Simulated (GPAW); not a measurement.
# TiSe (P6_3/mmc) in GPAW: a series of runs

The runs below take TiSe through relaxation of cell and atoms, with PBEsol+D3, PBEsol+D3(BJ), PBEsol+D3(BJ)+ATM, PBEsol+D4.

Program: GPAW 26.7.0. These are calculated values, not measurements. Logs are shortened: lines on timing, memory, paths and dates and some standing lists are left out, and cuts for length are marked. The log counts tension as positive stress, the text compression.

## 1. The crystal as given

The structure is hexagonal, space group P6_3/mmc (No. 194). The conventional cell has a = 3.559 Å, b = 3.559 Å, c = 6.220 Å, α = 90.00°, β = 90.00°, γ = 120.00°. Se (site symmetry -6m2) is surrounded by 6 Ti at 2.58 Å. Ti (site symmetry -3m) has 6 Se at 2.58 Å as nearest neighbours.

## 2. Relaxation of cell and atoms, PBEsol+D3

Input file run.py:

```python
from ase import Atoms
from ase.calculators.mixing import SumCalculator
from ase.filters import FrechetCellFilter
from ase.io import write
from ase.optimize import BFGS
from dftd3.ase import DFTD3
from gpaw import GPAW, PW, setup_paths

setup_paths.insert(0, '.')

atoms = Atoms(['Se', 'Se', 'Ti', 'Ti'],
              cell=[[3.559, 0.0, 0.0],
                    [-1.7795, 3.0821844121, 0.0],
                    [0.0, 0.0, 6.22]],
              scaled_positions=[[0.6666666667, 0.3333333333, 0.75],
                                [0.3333333333, 0.6666666667, 0.25],
                                [0.0, 0.0, 0.5],
                                [0.0, 0.0, 0.0]],
              pbc=True)

calc = GPAW(mode=PW(600),
            xc='PBEsol',
            kpts={'size': (6, 6, 3), 'gamma': True},
            occupations={'name': 'fermi-dirac', 'width': 0.05},
            nbands=34,
            convergence={'density': 1e-05, 'forces': 0.0001},
            maxiter=150,
            txt='gpaw.txt')
atoms.calc = SumCalculator([calc, DFTD3(method='pbesol', damping='d3zero')])
opt = BFGS(FrechetCellFilter(atoms), trajectory='relax.traj', logfile='-')
done = opt.run(fmax=0.02, steps=60)
calc.write('gs.gpw')
write('result.traj', atoms)
print('Converged:', done)
print('Cell:', atoms.cell.cellpar().round(4))
print('Volume:', round(atoms.get_volume(), 4))
print(atoms.get_scaled_positions().round(5))
```

Potentials or basis: PAW data sets generated in the run's folder for this functional, pw.

Run with:

```sh
$ gpaw-setup -f PBEsol Se Ti
$ OMP_NUM_THREADS=1 python run.py
```

gpaw.txt:

```text
__  _  _
 | _ |_)|_||  |
 |__||  | ||/\| - 26.7.0

Input parameters:
  mode=PW(ecut=600.0),
  convergence={'density': 1e-05, 'forces': 0.0001},
  kpts=MonkhorstPack(size=(6, 6, 3), gamma=True),
  maxiter=150,
  nbands=34,
  occupations=Occupations(name='fermi-dirac', width=0.05),
  xc=XC(name='PBEsol')

Diagonalizing LCAO Hamiltonian
Converting LCAO to pw mode

            Se

       Ti
         Se

       Ti

Atoms  # Å, Bohr magnetons
|   | symbol |         x |        y |        z |    initial magnetic moments |
|---|--------|-----------|----------|----------|-----------------------------|
| 0 |     Se |  1.779500 | 1.027395 | 4.665000 | ( 0.0000,  0.0000,  0.0000) |
| 1 |     Se | -0.000000 | 2.054790 | 1.555000 | ( 0.0000,  0.0000,  0.0000) |
| 2 |     Ti |  0.000000 | 0.000000 | 3.110000 | ( 0.0000,  0.0000,  0.0000) |
| 3 |     Ti |  0.000000 | 0.000000 | 0.000000 | ( 0.0000,  0.0000,  0.0000) |

Unit cell  # Å
| periodic |         x |        y |        z |  lengths |     angles |
|----------|-----------|----------|----------|----------|------------|
|      yes |  3.559000 | 0.000000 | 0.000000 | 3.559000 |  90.000000 |
|      yes | -1.779500 | 3.082184 | 0.000000 | 3.559000 |  90.000000 |
|      yes |  0.000000 | 0.000000 | 6.220000 | 6.220000 | 120.000000 |

Number of symmetries: 12
Symmetry operations  # r_c * U_cc + t_c -> r_c
|    | kind |            matrix            |
|----|------|------------------------------|
|  0 |  σ   |  1, 1, 0,  0,-1, 0,  0, 0, 1 |
|  1 |  S6  |  1, 1, 0, -1, 0, 0,  0, 0,-1 |
|  2 |  E   |  1, 0, 0,  0, 1, 0,  0, 0, 1 |
|  3 |  C2  |  1, 0, 0, -1,-1, 0,  0, 0,-1 |
|  4 |  C2  |  0, 1, 0,  1, 0, 0,  0, 0,-1 |
|  5 |  C3  |  0, 1, 0, -1,-1, 0,  0, 0, 1 |
|  6 |  S6  |  0,-1, 0,  1, 1, 0,  0, 0,-1 |
|  7 |  σ   |  0,-1, 0, -1, 0, 0,  0, 0, 1 |
|  8 |  σ   | -1, 0, 0,  1, 1, 0,  0, 0, 1 |
|  9 |  i   | -1, 0, 0,  0,-1, 0,  0, 0,-1 |
| 10 |  C3  | -1,-1, 0,  1, 0, 0,  0, 0, 1 |
| 11 |  C2  | -1,-1, 0,  0, 1, 0,  0, 0,-1 |
[... 196 lines left out ...]
Stress tensor  # eV/Ang^3
|         x |         y |         z |
|-----------|-----------|-----------|
|  0.023009 | -0.000000 |  0.000000 |
| -0.000000 |  0.023009 | -0.000000 |
|  0.000000 | -0.000000 | -0.031378 |

Forces  # eV/Ang
|        x |        y |        z |
|----------|----------|----------|
|  0.00000 |  0.00000 |  0.00000 |  # Se   0
| -0.00000 | -0.00000 | -0.00000 |  # Se   1
| -0.00000 | -0.00000 |  0.00000 |  # Ti   2
|  0.00000 |  0.00000 |  0.00000 |  # Ti   3

Interpolating wave functions to new cell

            Se

       Ti
         Se

       Ti

Atoms  # Å, Bohr magnetons
|   | symbol |         x |        y |        z |    initial magnetic moments |
|---|--------|-----------|----------|----------|-----------------------------|
| 0 |     Se |  1.775484 | 1.025076 | 4.668257 | ( 0.0000,  0.0000,  0.0000) |
| 1 |     Se | -0.000000 | 2.050152 | 1.556085 | ( 0.0000,  0.0000,  0.0000) |
| 2 |     Ti | -0.000000 | 0.000000 | 3.112171 | ( 0.0000,  0.0000,  0.0000) |
| 3 |     Ti | -0.000000 | 0.000000 | 0.000000 | ( 0.0000,  0.0000,  0.0000) |

Unit cell  # Å
| periodic |         x |        y |         z |  lengths |     angles |
|----------|-----------|----------|-----------|----------|------------|
|      yes |  3.550967 | 0.000000 | -0.000000 | 3.550967 |  90.000000 |
|      yes | -1.775484 | 3.075228 |  0.000000 | 3.550967 |  90.000000 |
|      yes | -0.000000 | 0.000000 |  6.224342 | 6.224342 | 120.000000 |
[... 210 lines left out ...]
Stress tensor  # eV/Ang^3
|         x |         y |         z |
|-----------|-----------|-----------|
|  0.021107 | -0.000000 |  0.000000 |
| -0.000000 |  0.021107 | -0.000000 |
|  0.000000 | -0.000000 | -0.034955 |

Forces  # eV/Ang
|        x |        y |        z |
|----------|----------|----------|
| -0.00000 | -0.00000 |  0.00000 |  # Se   0
|  0.00000 |  0.00000 | -0.00000 |  # Se   1
|  0.00000 |  0.00000 |  0.00000 |  # Ti   2
|  0.00000 | -0.00000 |  0.00000 |  # Ti   3

Interpolating wave functions to new cell

            Se

       Ti
         Se

       Ti

Atoms  # Å, Bohr magnetons
|   | symbol |         x |         y |        z |    initial magnetic moments |
|---|--------|-----------|-----------|----------|-----------------------------|
| 0 |     Se |  1.688892 |  0.975082 | 4.764261 | ( 0.0000,  0.0000,  0.0000) |
| 1 |     Se | -0.000000 |  1.950165 | 1.588086 | ( 0.0000,  0.0000,  0.0000) |
| 2 |     Ti |  0.000000 | -0.000000 | 3.176173 | ( 0.0000,  0.0000,  0.0000) |
| 3 |     Ti |  0.000000 | -0.000000 | 0.000000 | ( 0.0000,  0.0000,  0.0000) |

Unit cell  # Å
| periodic |         x |        y |         z |  lengths |     angles |
|----------|-----------|----------|-----------|----------|------------|
|      yes |  3.377785 | 0.000000 |  0.000000 | 3.377785 |  90.000000 |
|      yes | -1.688892 | 2.925247 | -0.000000 | 3.377785 |  90.000000 |
|      yes |  0.000000 | 0.000000 |  6.352347 | 6.352347 | 120.000000 |
[... 212 lines left out ...]
Stress tensor  # eV/Ang^3
|         x |         y |         z |
|-----------|-----------|-----------|
| -0.037297 |  0.000000 |  0.000000 |
|  0.000000 | -0.037297 |  0.000000 |
|  0.000000 |  0.000000 | -0.098597 |

Forces  # eV/Ang
|       x |        y |        z |
|---------|----------|----------|
| 0.00000 | -0.00000 |  0.00002 |  # Se   0
| 0.00000 |  0.00000 | -0.00002 |  # Se   1
| 0.00000 | -0.00000 |  0.00000 |  # Ti   2
| 0.00000 | -0.00000 |  0.00000 |  # Ti   3

Interpolating wave functions to new cell

            Se

       Ti
         Se

       Ti

Atoms  # Å, Bohr magnetons
|   | symbol |         x |         y |        z |    initial magnetic moments |
|---|--------|-----------|-----------|----------|-----------------------------|
| 0 |     Se |  1.693645 |  0.977826 | 4.776342 | ( 0.0000,  0.0000,  0.0000) |
| 1 |     Se | -0.000000 |  1.955653 | 1.592113 | ( 0.0000,  0.0000,  0.0000) |
| 2 |     Ti |  0.000000 | -0.000000 | 3.184227 | ( 0.0000,  0.0000,  0.0000) |
| 3 |     Ti |  0.000000 | -0.000000 | 0.000000 | ( 0.0000,  0.0000,  0.0000) |

Unit cell  # Å
| periodic |         x |        y |         z |  lengths |     angles |
|----------|-----------|----------|-----------|----------|------------|
|      yes |  3.387290 | 0.000000 | -0.000000 | 3.387290 |  90.000000 |
|      yes | -1.693645 | 2.933479 |  0.000000 | 3.387290 |  90.000000 |
|      yes | -0.000000 | 0.000000 |  6.368454 | 6.368454 | 120.000000 |
[... 210 lines left out ...]
Stress tensor  # eV/Ang^3
|         x |         y |         z |
|-----------|-----------|-----------|
| -0.029758 |  0.000000 |  0.000000 |
|  0.000000 | -0.029758 | -0.000000 |
|  0.000000 | -0.000000 | -0.088502 |

Forces  # eV/Ang
|        x |        y |        z |
|----------|----------|----------|
|  0.00000 | -0.00000 | -0.00000 |  # Se   0
|  0.00000 |  0.00000 |  0.00000 |  # Se   1
|  0.00000 | -0.00000 |  0.00000 |  # Ti   2
| -0.00000 |  0.00000 |  0.00000 |  # Ti   3

Interpolating wave functions to new cell

            Se

       Ti
         Se

       Ti

Atoms  # Å, Bohr magnetons
|   | symbol |         x |         y |        z |    initial magnetic moments |
|---|--------|-----------|-----------|----------|-----------------------------|
| 0 |     Se |  1.687950 |  0.974539 | 4.929578 | ( 0.0000,  0.0000,  0.0000) |
| 1 |     Se | -0.000000 |  1.949077 | 1.643190 | ( 0.0000,  0.0000,  0.0000) |
| 2 |     Ti |  0.000000 | -0.000000 | 3.286384 | ( 0.0000,  0.0000,  0.0000) |
| 3 |     Ti |  0.000000 | -0.000000 | 0.000000 | ( 0.0000,  0.0000,  0.0000) |

Unit cell  # Å
| periodic |         x |        y |         z |  lengths |     angles |
|----------|-----------|----------|-----------|----------|------------|
|      yes |  3.375901 | 0.000000 | -0.000000 | 3.375901 |  90.000000 |
|      yes | -1.687950 | 2.923616 |  0.000000 | 3.375901 |  90.000000 |
|      yes | -0.000000 | 0.000000 |  6.572768 | 6.572768 | 120.000000 |
[... 212 lines left out ...]
Stress tensor  # eV/Ang^3
|         x |         y |         z |
|-----------|-----------|-----------|
| -0.010621 |  0.000000 |  0.000000 |
|  0.000000 | -0.010621 | -0.000000 |
|  0.000000 |  0.000000 | -0.037572 |

Forces  # eV/Ang
|        x |       y |        z |
|----------|---------|----------|
| -0.00000 | 0.00000 | -0.00002 |  # Se   0
|  0.00000 | 0.00000 |  0.00002 |  # Se   1
|  0.00000 | 0.00000 |  0.00000 |  # Ti   2
| -0.00000 | 0.00000 |  0.00000 |  # Ti   3

Interpolating wave functions to new cell

            Se

       Ti
         Se

       Ti

Atoms  # Å, Bohr magnetons
|   | symbol |         x |         y |        z |    initial magnetic moments |
|---|--------|-----------|-----------|----------|-----------------------------|
| 0 |     Se |  1.672470 |  0.965601 | 5.021715 | ( 0.0000,  0.0000,  0.0000) |
| 1 |     Se | -0.000000 |  1.931202 | 1.673902 | ( 0.0000,  0.0000,  0.0000) |
| 2 |     Ti |  0.000000 | -0.000000 | 3.347808 | ( 0.0000,  0.0000,  0.0000) |
| 3 |     Ti |  0.000000 | -0.000000 | 0.000000 | ( 0.0000,  0.0000,  0.0000) |

Unit cell  # Å
| periodic |         x |        y |         z |  lengths |     angles |
|----------|-----------|----------|-----------|----------|------------|
|      yes |  3.344940 | 0.000000 | -0.000000 | 3.344940 |  90.000000 |
|      yes | -1.672470 | 2.896803 |  0.000000 | 3.344940 |  90.000000 |
|      yes | -0.000000 | 0.000000 |  6.695617 | 6.695617 | 120.000000 |
[... 211 lines left out ...]
Stress tensor  # eV/Ang^3
|         x |         y |         z |
|-----------|-----------|-----------|
| -0.013929 |  0.000000 |  0.000000 |
|  0.000000 | -0.013929 | -0.000000 |
| -0.000000 |  0.000000 | -0.018119 |

Forces  # eV/Ang
|        x |        y |        z |
|----------|----------|----------|
| -0.00000 |  0.00000 | -0.00004 |  # Se   0
| -0.00000 | -0.00000 |  0.00004 |  # Se   1
|  0.00000 | -0.00000 |  0.00000 |  # Ti   2
| -0.00000 | -0.00000 |  0.00000 |  # Ti   3

Interpolating wave functions to new cell

            Se

       Ti
         Se

       Ti

Atoms  # Å, Bohr magnetons
|   | symbol |         x |         y |        z |    initial magnetic moments |
|---|--------|-----------|-----------|----------|-----------------------------|
| 0 |     Se |  1.671296 |  0.964923 | 5.017355 | ( 0.0000,  0.0000,  0.0000) |
| 1 |     Se | -0.000000 |  1.929846 | 1.672449 | ( 0.0000,  0.0000,  0.0000) |
| 2 |     Ti |  0.000000 | -0.000000 | 3.344902 | ( 0.0000,  0.0000,  0.0000) |
| 3 |     Ti |  0.000000 | -0.000000 | 0.000000 | ( 0.0000,  0.0000,  0.0000) |

Unit cell  # Å
| periodic |         x |        y |         z |  lengths |     angles |
|----------|-----------|----------|-----------|----------|------------|
|      yes |  3.342592 | 0.000000 | -0.000000 | 3.342592 |  90.000000 |
|      yes | -1.671296 | 2.894769 |  0.000000 | 3.342592 |  90.000000 |
|      yes | -0.000000 | 0.000000 |  6.689805 | 6.689805 | 120.000000 |
[... 209 lines left out ...]
Stress tensor  # eV/Ang^3
|         x |         y |         z |
|-----------|-----------|-----------|
| -0.015760 |  0.000000 | -0.000000 |
|  0.000000 | -0.015760 |  0.000000 |
| -0.000000 |  0.000000 | -0.020606 |

Forces  # eV/Ang
|        x |        y |        z |
|----------|----------|----------|
|  0.00000 | -0.00000 | -0.00003 |  # Se   0
| -0.00000 |  0.00000 |  0.00003 |  # Se   1
| -0.00000 |  0.00000 |  0.00000 |  # Ti   2
|  0.00000 | -0.00000 |  0.00000 |  # Ti   3

# Writing to gs.gpw (mode='')
```

It took 2.8 min on 1 thread of Arm Neoverse V1, shared host; peak memory 0.26 GiB.

What came out:

```
Free energy                            : -28.0225 eV
Relaxed volume                         : 16.18 Å³/atom
Relaxed cell                           : a = 3.343 Å, b = 3.343 Å, c = 6.690 Å, α = 90.00°, β = 90.00°, γ = 120.00°
Space group after relaxing (to 0.05 Å) : P6_3/mmc (No. 194)
Energy gained by relaxing              : 64.6 meV/atom
Ionic steps                            : 7
Pressure after relaxing                : -0.1 GPa
Band gap on the k mesh                 : none (metal or under the smearing width)
Dispersion energy per atom             : -0.296 eV
```

The path:
```csv
step,energy change (eV),largest force (eV/Å),pressure (GPa),volume (Å³)
1,0.0000,0.0000,-3.35,68.23
2,-0.0108,0.0000,-2.97,67.97
3,-0.1391,0.0000,6.21,62.77
4,-0.1577,0.0000,4.92,63.28
5,-0.2447,0.0000,0.31,64.87
6,-0.2586,0.0000,-0.40,64.88
7,-0.2584,0.0000,-0.08,64.73
```

Final structure:
```xyz
4
Lattice="3.3426 0.0000 0.0000 -1.6713 2.8948 0.0000 0.0000 0.0000 6.6898" Properties=species:S:1:pos:R:3 pbc="T T T"
Se    1.6713    0.9649    5.0174
Se    0.0000    1.9298    1.6724
Ti    0.0000    0.0000    3.3449
Ti    0.0000    0.0000    0.0000
```

Caveat: the real-space grid changes only in steps as the cell moves; pairwise dispersion overbinds metals, which lowers pressure and volume.

(Continued in part 2 of 2.)
